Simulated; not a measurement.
# Ga: a line through an energy map

Aim: follow the energy of Ga (Cmce, No. 64; 4 atoms in the cell) along one coordinate, normal strain along z, with the other held at engineering shear strain xz = −15.0 %.

Program: an electronic-structure code. Level of theory: DFT LDA, scalar-relativistic, plane waves, PAW. These are calculated values, not measurements.

1 further run of the same task is left out (set aside as unsound or not needed).

### 1 Starting point

Symmetry: Cmce, No. 64, orthorhombic system. Conventional cell: a = 4.417 Å, b = 7.491 Å, c = 4.439 Å, α = 90.00°, β = 90.00°, γ = 90.00°. Around Ga (site symmetry m) lie 7 Ga at 2.45 to 2.72 Å.

Coordinates:

```xyz
4
Lattice="2.2086 -3.7455 0.0000 2.2086 3.7455 0.0000 0.0000 0.0000 4.4391" Properties=species:S:1:pos:R:3 pbc="T T T"
Ga    2.2086    2.5768    0.3751
Ga    2.2086   -1.1687    1.8444
Ga    2.2086   -2.5768    4.0640
Ga    2.2086    1.1687    2.5947
```

It is the result of an earlier relaxation at this level (volume 18.36 Å³/atom; gap on the mesh: none (metal)).

### 2 Plan of the line

The energy is mapped over two homogeneous strains (x along [1 0 0], y along [0 1 0], z along [0 0 1] of the conventional cell).

- engineering shear strain xz: 9 values from −30.0 to 30.0 %
- normal strain along z: 9 values from −15.00 to 15.00 %

Nothing else is relaxed (fractional coordinates fixed). Energies count from the relaxed crystal. Points are written as (first, second).

### 3 The run at (−15.0 %, −15.00 %)

The input, input.yaml:

```yaml
crystal:
  lattice:
    - [2.2085777266, -3.7454996903, -0.1656433295]
    - [2.2085777266, 3.7454996903, -0.1656433295]
    - [-0.3329304646, 0.0, 3.7732119326]
  atoms:
    - { symbol: Ga, position: [0.1560190462, 0.8439809538, 0.0845038705] }
    - { symbol: Ga, position: [0.6560190462, 0.3439809538, 0.4154961295] }
    - { symbol: Ga, position: [0.8439809538, 0.1560190462, 0.9154961295] }
    - { symbol: Ga, position: [0.3439809538, 0.6560190462, 0.5845038705] }
basis:
  ecutwfc: 420
kpoints:
  mp_grid: { grid: [10, 10, 10] }
hamiltonian:
  xc: lda
  pseudopotentials: { kind: paw }
scf:
  occupations: { method: gaussian, width: 0.15 }
output:
  forces: true
  stress: true
  eigenvalues: true
```

Run with:

```
dft run input.yaml --threads 4 --pin off --max-ram 8192MiB --backend cpu --events-out ev --progress --plain --runs-dir out
```

The program printed (excerpt; [...] marks lines left out):

```text
Warning: RAYON_NUM_THREADS=4 ignored (pool sized by the plan → 4); use --threads N
[...]
Pseudopotentials: kind: paw
Pseudopotential: Ga, paw, valence charge 13, recommended cutoff 420 eV (normal), Ga.paw
Functional definition: SPW92
[...]
Crystal: 4 atoms, lattice volume = 62.013 Å³
Basis set: ecut = 420 eV, 1207 PW (Γ)
Bands: 32, of which v1, the nominal top of the filled ones, is band 26 counted from 1 (25 counted from 0)
Symmetry: 4 space group operations
Space group: C2/c (ITA 15), of the structure as read, at distance tolerance 4.0e-5 Å
k-points: 282 of 1000
[...]
SCF iter   1: F=—  HF=-14826.734680 eV  |F-HF|=—  |Δ(HF+E_count)|=         —  Δρ=6.30e-3  dr2=9.76e-3  ethr=1.77e-3  ⟨swp⟩=5.3  Hψ=33369  notcnv=0
[...]
SCF iter   7: F=-14826.730005 eV  HF=-14826.730005 eV  |F-HF|=1.75e-9  |Δ(HF+E_count)|=   3.05e-8  Δρ=3.92e-6  dr2=8.27e-9  ethr=1.92e-10  ⟨swp⟩=7.3  Hψ=39162  notcnv=0
[...]
SCF converged after 7 iterations
Free energy (F): -14826.730005 eV
[...]
E sigma→0 (E₀):  -14826.723594 eV
Entropy (-TS):   -0.012823 eV (-3.206 meV/atom)
Fermi energy:    12.130217 eV
[...]
--- Forces (eV/Å), atoms counted from 1 ---
  atom   1  Ga    -0.78871099     1.27529775    -0.44209791
  atom   2  Ga     0.78871099     1.27529775     0.44209791
  atom   3  Ga     0.78871099    -1.27529775     0.44209791
  atom   4  Ga    -0.78871099    -1.27529775    -0.44209791
[...]
--- Stress (GPa, compression-positive) ---
       22.897666       0.000000       7.727986
        0.000000      12.076460      -0.000000
        7.727986      -0.000000      28.577545
  P = ⅓ Tr σ = 21.1839 GPa (211.839 kbar)
--- Band table (eV; the first three rows and the last of 282) ---
[...]
```

Wall time 15 s (4 threads of Arm Neoverse N1, shared host); peak memory 0.64 GiB.

Energy on the map's scale: 299 meV/atom.

### 4 The run at (−15.0 %, −11.25 %)

Edit input.yaml of step 3 so:

```diff
@@ -4,3 +4,3 @@
     - [2.2085777266, 3.7454996903, -0.1656433295]
-    - [-0.3329304646, 0.0, 3.7732119326]
+    - [-0.3329304646, 0.0, 3.9396771649]
   atoms:
```

Run with:

```
dft run input.yaml --threads 4 --pin off --max-ram 8192MiB --backend cpu --events-out ev --progress --plain --runs-dir out
```

The program printed (excerpt; [...] marks lines left out):

```text
Warning: RAYON_NUM_THREADS=4 ignored (pool sized by the plan → 4); use --threads N
[...]
Pseudopotentials: kind: paw
Pseudopotential: Ga, paw, valence charge 13, recommended cutoff 420 eV (normal), Ga.paw
Functional definition: SPW92
[...]
Crystal: 4 atoms, lattice volume = 64.767 Å³
Basis set: ecut = 420 eV, 1289 PW (Γ)
Bands: 32, of which v1, the nominal top of the filled ones, is band 26 counted from 1 (25 counted from 0)
Symmetry: 4 space group operations
Space group: C2/c (ITA 15), of the structure as read, at distance tolerance 4.0e-5 Å
k-points: 282 of 1000
[...]
SCF iter   1: F=—  HF=-14827.153178 eV  |F-HF|=—  |Δ(HF+E_count)|=         —  Δρ=6.25e-3  dr2=1.01e-2  ethr=1.77e-3  ⟨swp⟩=5.3  Hψ=33071  notcnv=0
[...]
SCF iter   7: F=-14827.148606 eV  HF=-14827.148606 eV  |F-HF|=2.28e-9  |Δ(HF+E_count)|=   2.82e-8  Δρ=4.27e-6  dr2=1.12e-8  ethr=1.92e-10  ⟨swp⟩=7.3  Hψ=39479  notcnv=0
[...]
SCF converged after 7 iterations
Free energy (F): -14827.148606 eV
[...]
E sigma→0 (E₀):  -14827.141392 eV
Entropy (-TS):   -0.014429 eV (-3.607 meV/atom)
Fermi energy:    11.467452 eV
[...]
--- Forces (eV/Å), atoms counted from 1 ---
  atom   1  Ga    -0.60216903     0.79113469    -0.35582364
  atom   2  Ga     0.60216903     0.79113469     0.35582364
  atom   3  Ga     0.60216903    -0.79113469     0.35582364
  atom   4  Ga    -0.60216903    -0.79113469    -0.35582364
[...]
--- Stress (GPa, compression-positive) ---
       17.018690       0.000000       7.854991
        0.000000       7.063487      -0.000000
        7.854991      -0.000000      19.428650
  P = ⅓ Tr σ = 14.5036 GPa (145.036 kbar)
--- Band table (eV; the first three rows and the last of 282) ---
[...]
```

Wall time 15 s (4 threads of Arm Neoverse N1, shared host); peak memory 0.65 GiB.

On the map this point reads 194 meV/atom.

### 5 The run at (−15.0 %, −7.50 %)

Edit input.yaml of step 4 so:

```diff
@@ -4,3 +4,3 @@
     - [2.2085777266, 3.7454996903, -0.1656433295]
-    - [-0.3329304646, 0.0, 3.9396771649]
+    - [-0.3329304646, 0.0, 4.1061423973]
   atoms:
```

Run with:

```
dft run input.yaml --threads 4 --pin off --max-ram 8192MiB --backend cpu --events-out ev --progress --plain --runs-dir out
```

The program printed (excerpt; [...] marks lines left out):

```text
[...]
SCF converged after 7 iterations
Free energy (F): -14827.431185 eV
[...]
E sigma→0 (E₀):  -14827.425362 eV
Entropy (-TS):   -0.011645 eV (-2.911 meV/atom)
Fermi energy:    10.831631 eV
[...]
--- Forces (eV/Å), atoms counted from 1 ---
  atom   1  Ga    -0.44919359     0.44051546    -0.28068941
  atom   2  Ga     0.44919359     0.44051546     0.28068941
  atom   3  Ga     0.44919359    -0.44051546     0.28068941
  atom   4  Ga    -0.44919359    -0.44051546    -0.28068941
[...]
--- Stress (GPa, compression-positive) ---
       11.599741       0.000000       8.065612
        0.000000       3.711854       0.000000
        8.065612       0.000000      12.439329
  P = ⅓ Tr σ = 9.2503 GPa (92.503 kbar)
--- Band table (eV; the first three rows and the last of 282) ---
[...]
```

Wall time 16 s (4 threads of Arm Neoverse N1, shared host); peak memory 0.67 GiB.

That is 124 meV/atom from the zero.

### 6 Point (−15.0 %, −3.75 %)

Edit input.yaml of step 5 so:

```diff
@@ -4,3 +4,3 @@
     - [2.2085777266, 3.7454996903, -0.1656433295]
-    - [-0.3329304646, 0.0, 4.1061423973]
+    - [-0.3329304646, 0.0, 4.2726076296]
   atoms:
@@ -23 +23,5 @@
   eigenvalues: true
+  write_density: true
+  write_potential: true
+  elf: true
+  volumetric_format: npy
```

Run with:

```
dft run input.yaml --threads 4 --pin off --max-ram 8192MiB --backend cpu --events-out ev --progress --plain --runs-dir out
```

The program printed (excerpt; [...] marks lines left out):

```text
[...]
SCF converged after 7 iterations
Free energy (F): -14827.601724 eV
[...]
E sigma→0 (E₀):  -14827.595637 eV
Entropy (-TS):   -0.012175 eV (-3.044 meV/atom)
Fermi energy:    10.211211 eV
[...]
--- Forces (eV/Å), atoms counted from 1 ---
  atom   1  Ga    -0.35691033     0.17617327    -0.21498315
  atom   2  Ga     0.35691033     0.17617327     0.21498315
  atom   3  Ga     0.35691033    -0.17617327     0.21498315
  atom   4  Ga    -0.35691033    -0.17617327    -0.21498315
[...]
--- Stress (GPa, compression-positive) ---
        7.504550       0.000000       7.577854
        0.000000       1.477650       0.000000
        7.577854       0.000000       6.620097
  P = ⅓ Tr σ = 5.2008 GPa (52.008 kbar)
--- Band table (eV; the first three rows and the last of 282) ---
[...]
```

Wall time 23 s (4 threads of Arm Neoverse N1, shared host); peak memory 0.69 GiB.

The maps below are laid out on this run's own conventional cell (a, b, c = 4.430, 7.491, 4.286 Å).

Density in a lattice plane of the grid's cell (edges 7.49 and 4.29 Å, at 0.000 of the third edge), which holds Ga.

Ten even steps from ' ' (0.04 e/Å³) to '@' (39.91 e/Å³):
```
      ##@@::                                    
      ::--..                                    
                                                
                              ::--..            
                              ##@@::            
                ::..          ..::              
              ::@@##                            
              ..--::                            
                                                
                                      ..--::    
                                      ::@@##    
      ..::                              ::..    
```
Columns run along the first of these edges and rows up along the second, over one cell in 24 and 12 even steps from the bottom left corner. Atoms in the plane (fractional): Ga at (0.84, 0.08), Ga at (0.34, 0.42), Ga at (0.16, 0.92), Ga at (0.66, 0.58).

ELF in the same plane.

Ten even steps from ' ' (0.03) to '@' (0.61):
```
@@++....--  --====::      ..--++**##++==--==++%%
##++--    ..--====::....::======++**##**++==**%%
++====----==++**++==--==++====----==++**++==--==
::======++**##**++==**%%##++--    ..--====::....
  ..--++**##++==--==++%%@@++....--  --====::    
    ..--++==--..    --**@@**--    ..--==++--..  
      ::====--  --....++@@%%++==--==++##**++--..
::....::====--..    --++##%%**==++**##**++======
++==--==++**++==----====++==--==++**++==----====
##%%**==++**##**++======::....::====--..    --++
@@%%++==--==++##**++--..      ::====--  --....++
@@**--    ..--==++--..      ..--++==--..    --**
```
Columns run along the first of these edges and rows up along the second, over one cell in 24 and 12 even steps from the bottom left corner. Atoms in the plane (fractional): Ga at (0.84, 0.08), Ga at (0.34, 0.42), Ga at (0.16, 0.92), Ga at (0.66, 0.58).

Both are smooth fields of the valence electrons: close to the nuclei they are not physical.

Outside the cores ELF peaks at 0.62 on the Ga–Ga line, 1.2 Å from Ga; 0.50 between the atoms, 1.4 Å from Ga.

Energy on the map's scale: 81 meV/atom.

### 7 The same system, input altered

Edit input.yaml of step 6 so:

```diff
@@ -10,4 +10,2 @@
     - { symbol: Ga, position: [0.3439809538, 0.6560190462, 0.5845038705] }
-basis:
-  ecutwfc: 420
 kpoints:
@@ -19,9 +17,6 @@
   occupations: { method: gaussian, width: 0.15 }
+  convergence: { dr2_threshold: 0.0001 }
 output:
   forces: true
+  eigenvalues: true
   stress: true
-  eigenvalues: true
-  write_density: true
-  write_potential: true
-  elf: true
-  volumetric_format: npy
```

Run with:

```
dft run input.yaml --threads 4 --pin off --max-ram 8192MiB --backend cpu --events-out ev --progress --plain --runs-dir out
```

The program printed (excerpt; [...] marks lines left out):

```text
Warning: scf.convergence.dr2_threshold = 1e-4 eV is looser than this run's default, which is 1e-7 eV or tighter. The error in the forces grows as the threshold's square root, so leave the key out unless less accurate forces are enough
Warning: output.stress: scf.convergence.dr2_threshold = 1e-4 eV is looser than the 4e-10 eV advised for a printed stress (1e-10 eV for each atom of the cell: 4). What an SCF threshold leaves in a stress goes as its square root, and in the free energy as the threshold itself, and one [...]
Warning: RAYON_NUM_THREADS=4 ignored (pool sized by the plan → 4); use --threads N
[...]
Pseudopotentials: kind: paw
Pseudopotential: Ga, paw, valence charge 13, recommended cutoff 420 eV (normal), Ga.paw
Functional definition: SPW92
[...]
Crystal: 4 atoms, lattice volume = 70.275 Å³
Basis set: ecut = 420 eV, 1393 PW (Γ)
Bands: 32, of which v1, the nominal top of the filled ones, is band 26 counted from 1 (25 counted from 0)
Symmetry: 4 space group operations
Space group: C2/c (ITA 15), of the structure as read, at distance tolerance 4.1e-5 Å
k-points: 282 of 1000
[...]
SCF iter   1: F=—  HF=-14827.606165 eV  |F-HF|=—  |Δ(HF+E_count)|=         —  Δρ=6.20e-3  dr2=1.07e-2  ethr=1.77e-3  ⟨swp⟩=5.3  Hψ=32383  notcnv=0
[...]
SCF iter   6: F=-14827.601724 eV  HF=-14827.601724 eV  |F-HF|=6.05e-8  |Δ(HF+E_count)|=   1.56e-7  Δρ=2.07e-5  dr2=3.06e-7  ethr=1.01e-8  ⟨swp⟩=4.1  Hψ=33052  notcnv=0
[...]
SCF converged after 6 iterations
Free energy (F): -14827.601724 eV
[...]
E sigma→0 (E₀):  -14827.595637 eV
Entropy (-TS):   -0.012175 eV (-3.044 meV/atom)
Fermi energy:    10.211152 eV
[...]
--- Forces (eV/Å), atoms counted from 1 ---
  atom   1  Ga    -0.35696397     0.17612220    -0.21500035
  atom   2  Ga     0.35696397     0.17612220     0.21500035
  atom   3  Ga     0.35696397    -0.17612220     0.21500035
  atom   4  Ga    -0.35696397    -0.17612220    -0.21500035
[...]
--- Stress (GPa, compression-positive) ---
        7.504626       0.000000       7.577822
        0.000000       1.477653       0.000000
        7.577821       0.000000       6.619691
  P = ⅓ Tr σ = 5.2007 GPa (52.007 kbar)
--- Band table (eV; the first three rows and the last of 282) ---
[...]
```

Wall time 17 s (4 threads of Arm Neoverse N1, shared host); peak memory 0.68 GiB.

### 8 Can this result be trusted?

The run converged and reported no error, with warnings (force scf threshold loose, stress scf threshold loose). Its log warns: «scf.convergence.dr2_threshold = 1e-4 eV is looser than this run's default, which is 1e-7 eV or tighter. The error in the forces grows as the threshold's square root ...»

The threshold asked is loose, but the program put off the close and ended at dr2 = 3.1e-7, so little accuracy was lost here.

To undo it: delete scf.convergence.dr2_threshold (the default then holds).

| run | ending | energy change | pressure (GPa) | gap (eV) | force (eV/Å) | cycles | time |
| --- | --- | --- | --- | --- | --- | --- | --- |
| step 6 | converged | 0 | 5.2 | 0.00 | 0.45 | 7 | 23 s |
| altered | converged | 0.0 meV/atom | 5.2 | 0.00 | 0.45 | 6 | 17 s |

With the changed convergence setting the energy agrees within 0.5 meV/atom.

### 9 The run at (−15.0 %, 0.00 %)

Edit input.yaml of step 6 so:

```diff
@@ -4,3 +4,3 @@
     - [2.2085777266, 3.7454996903, -0.1656433295]
-    - [-0.3329304646, 0.0, 4.2726076296]
+    - [-0.3329304646, 0.0, 4.4390728619]
   atoms:
@@ -23,5 +23 @@
   eigenvalues: true
-  write_density: true
-  write_potential: true
-  elf: true
-  volumetric_format: npy
```

Run with:

```
dft run input.yaml --threads 4 --pin off --max-ram 8192MiB --backend cpu --events-out ev --progress --plain --runs-dir out
```

The program printed (excerpt; [...] marks lines left out):

```text
Warning: RAYON_NUM_THREADS=4 ignored (pool sized by the plan → 4); use --threads N
[...]
Pseudopotentials: kind: paw
Pseudopotential: Ga, paw, valence charge 13, recommended cutoff 420 eV (normal), Ga.paw
Functional definition: SPW92
[...]
Crystal: 4 atoms, lattice volume = 73.029 Å³
Basis set: ecut = 420 eV, 1433 PW (Γ)
Bands: 32, of which v1, the nominal top of the filled ones, is band 26 counted from 1 (25 counted from 0)
Symmetry: 4 space group operations
Space group: C2/c (ITA 15), of the structure as read, at distance tolerance 4.2e-5 Å
k-points: 282 of 1000
[...]
SCF iter   1: F=—  HF=-14827.692570 eV  |F-HF|=—  |Δ(HF+E_count)|=         —  Δρ=6.26e-3  dr2=1.08e-2  ethr=1.77e-3  ⟨swp⟩=5.3  Hψ=32352  notcnv=0
[...]
SCF iter   7: F=-14827.688407 eV  HF=-14827.688407 eV  |F-HF|=8.42e-10  |Δ(HF+E_count)|=   3.26e-9  Δρ=4.50e-6  dr2=1.51e-8  ethr=1.92e-10  ⟨swp⟩=7.2  Hψ=38791  notcnv=0
[...]
SCF converged after 7 iterations
Free energy (F): -14827.688407 eV
[...]
E sigma→0 (E₀):  -14827.681469 eV
Entropy (-TS):   -0.013877 eV (-3.469 meV/atom)
Fermi energy:    9.635240 eV
[...]
--- Forces (eV/Å), atoms counted from 1 ---
  atom   1  Ga    -0.29585608    -0.00997753    -0.17639304
  atom   2  Ga     0.29585608    -0.00997753     0.17639304
  atom   3  Ga     0.29585608     0.00997753     0.17639304
  atom   4  Ga    -0.29585608     0.00997753    -0.17639304
[...]
--- Stress (GPa, compression-positive) ---
        3.522649       0.000000       6.316308
        0.000000       0.271675       0.000000
        6.316308       0.000000       2.587014
  P = ⅓ Tr σ = 2.1271 GPa (21.271 kbar)
--- Band table (eV; the first three rows and the last of 282) ---
[...]
```

It took 18 s on 4 threads of Arm Neoverse N1, shared host; peak memory 0.69 GiB.

Energy on the map's scale: 59 meV/atom.

(Part 1 of 2 ends here.)
